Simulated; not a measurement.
# MnGaCu2Se4: densities and their differences

Aim: see in MnGaCu2Se4 how the density differs from that of free atoms, which states sit where and how charge passes between sublattices. The geometry is as listed and is not relaxed.

Method: DFT r2SCAN, scalar-relativistic, plane waves, PAW.

### Step 1. The starting structure

Symmetry: I-4, No. 82, tetragonal system. The conventional cell has a = 5.615 Å, b = 5.615 Å, c = 11.373 Å, α = 90.00°, β = 90.00°, γ = 90.00°. Mn (site symmetry -4) is surrounded by 4 Se at 2.47 Å. Ga (site symmetry -4) has 4 Se at 2.46 Å as nearest neighbours. Cu (site symmetry -4) has 4 Se at 2.42 Å as nearest neighbours. Se (site symmetry 1) has 2 Cu at 2.42 Å and 1 Ga at 2.46 Å and 1 Mn at 2.47 Å as nearest neighbours.

Coordinates:

```cif
data_structure
_symmetry_space_group_name_H-M 'I-4'
_symmetry_Int_Tables_number 82
_cell_length_a 5.6150
_cell_length_b 5.6150
_cell_length_c 11.3726
_cell_angle_alpha 90.000
_cell_angle_beta 90.000
_cell_angle_gamma 90.000
_cell_volume 358.55
loop_
_atom_site_label
_atom_site_type_symbol
_atom_site_symmetry_multiplicity
_atom_site_Wyckoff_symbol
_atom_site_fract_x
_atom_site_fract_y
_atom_site_fract_z
_atom_site_occupancy
Mn1 Mn 2 d 0.50000 0.00000 0.25000 1
Ga1 Ga 2 b 0.50000 0.50000 0.00000 1
Cu1 Cu 2 c 0.00000 0.50000 0.25000 1
Cu2 Cu 2 a 0.00000 0.00000 0.00000 1
Se1 Se 8 g 0.24833 0.74291 0.37554 1
```

The structure comes from the Materials Project (structure only).

### Step 2. Self-consistent density

The input, input.yaml:

```yaml
crystal:
  lattice:
    - [5.614968, 0.0, 0.0]
    - [0.0, 5.614968, 0.0]
    - [-2.807484, -2.807484, 5.686302]
  atoms:
    - { symbol: Mn, position: [0.25, 0.75, 0.5], spin: 4.0 }
    - { symbol: Ga, position: [0.5, 0.5, 0.0] }
    - { symbol: Cu, position: [0.75, 0.25, 0.5] }
    - { symbol: Cu, position: [0.0, 0.0, 0.0] }
    - { symbol: Se, position: [0.118445, 0.127203, 0.751072] }
    - { symbol: Se, position: [0.632627, 0.623869, 0.751072] }
    - { symbol: Se, position: [0.872797, 0.367373, 0.248928] }
    - { symbol: Se, position: [0.376131, 0.881555, 0.248928] }
magnetization:
  spin_polarized: true
basis:
  ecutwfc: 500
  fft_grid_basis: typed
kpoints:
  mp_grid: { grid: [6, 6, 6] }
hamiltonian:
  xc: r2scan
  pseudopotentials: { kind: paw }
scf:
  occupations: { method: gaussian, width: 0.05 }
output:
  forces: true
  stress: true
  eigenvalues: true
  bader: true
  write_density: true
  volumetric_format: npy
  populations: true
  elf: true
```

The run is started by

```
> dft run input.yaml --threads 2 --pin off --max-ram 4096MiB --backend cpu --events-out ev --progress --plain --runs-dir out
```

Output, cut to the lines that bear on the results:

```text
Warning: RAYON_NUM_THREADS=2 ignored (pool sized by the plan → 2); use --threads N
[...]
Pseudopotentials: kind: paw
Pseudopotential: Mn, paw, valence charge 15, recommended cutoff 500 eV (meta_gga), Mn.paw
Pseudopotential: Ga, paw, valence charge 13, recommended cutoff 500 eV (meta_gga), Ga.paw
Pseudopotential: Cu, paw, valence charge 19, recommended cutoff 500 eV (meta_gga), Cu.paw
Pseudopotential: Se, paw, valence charge 16, recommended cutoff 500 eV (meta_gga), Se.paw
Functional definition: r2SCAN
[...]
Crystal: 8 atoms, lattice volume = 179.277 Å³
Basis set: ecut = 500 eV, 4549 PW (Γ), exchange–correlation on 180×180×216 points (64 copies of the dense FFT grid, shifted against one another)
Bands: 81, of which v1, the nominal top of the filled ones, is band 65 counted from 1 (64 counted from 0)
Symmetry: 4 space group operations
Space group: I-4 (ITA 82), of the structure as read, at distance tolerance 5.6e-5 Å
Magnetic group: BNS 82.39 (UNI 699), of the structure as read, at distance tolerance 5.6e-5 Å
k-points: 36 of 216 (time reversal used)
[...]
Starting moments: Σ|m| = 4 μB on 1 of 8 sites
[...]
SCF iter   1: F=—  HF=-42875.317342 eV  |F-HF|=—  |Δ(HF+E_count)|=         —  Δρ=6.31e-2 (↑6.31e-2 ↓4.89e-2)  dr2=2.98e1  dr2_τ=4.59e-2  dr2_m=1.41e-1  M=3.947 μB ∫|m|=4.181 μB  β_m=1.00  ethr=3.10e-3  ⟨swp⟩=5.6  Hψ=19989  notcnv=0  defer=17
[...]
Fermi energy:    7.970001 eV
[...]
--- Forces (eV/Å), atoms counted from 1 ---
  atom   1  Mn     0.00000000    -0.00000000     0.00000000
  atom   2  Ga     0.00000000     0.00000000     0.00000000
  atom   3  Cu    -0.00000000    -0.00000000     0.00000000
  atom   4  Cu    -0.00000000    -0.00000000     0.00000000
  atom   5  Se    -0.05987070     0.19123889     0.19044353
  atom   6  Se     0.05987070    -0.19123889     0.19044353
  atom   7  Se    -0.19123889    -0.05987070    -0.19044353
  atom   8  Se     0.19123889     0.05987070    -0.19044353
[...]
--- Stress (GPa, compression-positive) ---
       -1.071641       0.000002       0.000000
       -0.000002      -1.071641       0.000000
        0.000000       0.000000      -1.178963
  P = ⅓ Tr σ = -1.1074 GPa (-11.074 kbar)
--- Band table (eV; the first three rows and the last of 72) ---
[...]
--- Löwdin populations: 8 sites ---
  site symbol       q [e]    m [muB]
     0     Mn     13.9490     4.4088
     1     Ga     12.7849     0.0575
     2     Cu     18.3405    -0.1310
     3     Cu     18.3441    -0.1223
     4     Se     16.5182    -0.0703
     5     Se     16.5182    -0.0703
     6     Se     16.5182    -0.0703
     7     Se     16.5182    -0.0703
  spilling = 0.003913 (of n_electrons = 130.000000)
--- Bader charges: 8 sites ---
  site symbol  charge [e]  shift [e]    m [muB]
     0     Mn      1.1121     0.0011     4.3498
     1     Ga      1.0478     0.0011     0.0438
     2     Cu      0.4792     0.0015    -0.1413
     3     Cu      0.4791     0.0014    -0.1301
     4     Se     -0.7795     0.0007    -0.0306
     5     Se     -0.7796     0.0007    -0.0306
     6     Se     -0.7795     0.0007    -0.0306
     7     Se     -0.7796     0.0007    -0.0306
  estimated error of the sums over rays = 4.4e-4 e
```

Run time: 9.5 min. Hardware: 2 threads of Arm Neoverse N1, shared host; peak memory 1.5 GiB.

### Step 3. Density, ELF and deformation density

Axes a, b and c in the maps are those of this run's conventional cell (a, b, c = 5.615, 5.615, 11.373 Å).

Density in a lattice plane of the grid's cell (edges 5.61 and 11.37 Å, at 0.000 of the third edge), which holds Mn and Ga and Cu.

Ten even steps from ' ' (0.02 e/Å³) to '@' (69.31 e/Å³):
```
                        
                        
                        
                        
          ..@@..        
                        
                        
                        
                        
##..                  ..
                        
                        
                        
                        
          ..--..        
                        
                        
                        
                        
@@..                  ..
```
Columns run along the first of these edges and rows up along the second, over one cell in 12 and 20 even steps from the bottom left corner. Atoms in the plane (fractional): Mn at (0.50, 0.25), Ga at (0.00, 0.50), Cu at (0.50, 0.75), Cu at (0.00, 0.00).

ELF in the same plane.

Ten even steps from '0' (0.01) to '9' (0.96):
```
311220002211
113542024531
014541114541
001211311210
000114941100
001211311210
014541114541
235542024553
122310001322
102100000120
122310001322
234542024543
014541114541
002213531220
000117971100
001213531210
014541114541
113542024531
311210001211
941100000114
```
Columns run along the first of these edges and rows up along the second, over one cell in 12 and 20 even steps from the bottom left corner. Atoms in the plane (fractional): Mn at (0.50, 0.25), Ga at (0.00, 0.50), Cu at (0.50, 0.75), Cu at (0.00, 0.00).

Both are smooth fields of the valence electrons: close to the nuclei they are not physical.

Spin density (up less down) in a lattice plane of the grid's cell (edges 5.61 and 11.37 Å, at 0.000 of the third edge), which holds Mn and Ga and Cu.

Ten even steps from '0' (-0.68 e/Å³) to '9' (7.82 e/Å³):
```
000000000000
000000000000
000000000000
000000000000
000000000000
000000000000
000000000000
000000000000
000000000000
000000000000
000000000000
000000000000
000000000000
000001210000
000013931000
000001210000
000000000000
000000000000
000000000000
000000000000
```
Columns run along the first of these edges and rows up along the second, over one cell in 12 and 20 even steps from the bottom left corner. Atoms in the plane (fractional): Mn at (0.50, 0.25), Ga at (0.00, 0.50), Cu at (0.50, 0.75), Cu at (0.00, 0.00).

The highest ELF values outside the cores: 0.84 on the Se–Mn line, 0.9 Å from Se; 0.82 on the Se–Cu line, 0.9 Å from Se; 0.80 on the Se–Ga line, 1.0 Å from Se.

The reference for the deformation density is the superposition of neutral spherical atoms (taken from a run stopped after its first cycle, not shown).

Deformation density: the crystal less neutral atoms. These are valence pseudo-densities (PAW): inside the atomic spheres they are not the true ones.

Deformation density in a lattice plane of the grid's cell (edges 5.61 and 5.61 Å, at 0.000 of the third edge), which holds Ga and Cu.

Ten even steps from '0' (-0.39 e/Å³) to '9' (0.74 e/Å³):
```
122333333333333333333322
333333333333333333333332
333333333333333333333333
333333333333333333333333
333333333333333333333333
333333333333333333333333
333333333332223333333333
333333333322222333333333
333333333224542233333333
333333333236963233333333
333333333224542233333333
333333333322222333333333
333333333332223333333333
333333333333333333333333
333333333333333333333333
333333333333333333333333
333333333333333333333333
323333333333333333333333
122333333333333333333322
012333333333333333333321
```
Columns run along the first of these edges and rows up along the second, over one cell in 24 and 20 even steps from the bottom left corner. Atoms in the plane (fractional): Ga at (0.50, 0.50), Cu at (0.00, 0.00).

Cu–Se (2.42 Å): Δρ is +0.09 e/Å³ at the midpoint, with a peak of 0.11 e/Å³ 1.0 Å from Se: charge gathers in the bond, as in covalent bonding. Ga–Se (2.46 Å): Δρ is +0.12 e/Å³ at the midpoint, where it peaks: a build-up of bond charge, the mark of a shared pair. Mn–Se (2.47 Å): Δρ is +0.1 e/Å³ at the midpoint. Outside the cores the largest gain is 0.13 e/Å³, 1.2 Å from a Se nucleus, and the largest loss 0.07 e/Å³, at the edge of the Ga core regions. In all about 0.21 e an atom is rearranged against the free atoms. Bader charges: Mn +1.11, Ga +1.05, Cu +0.48 and Se −0.78 e.

(Part 1 of 2 ends here.)
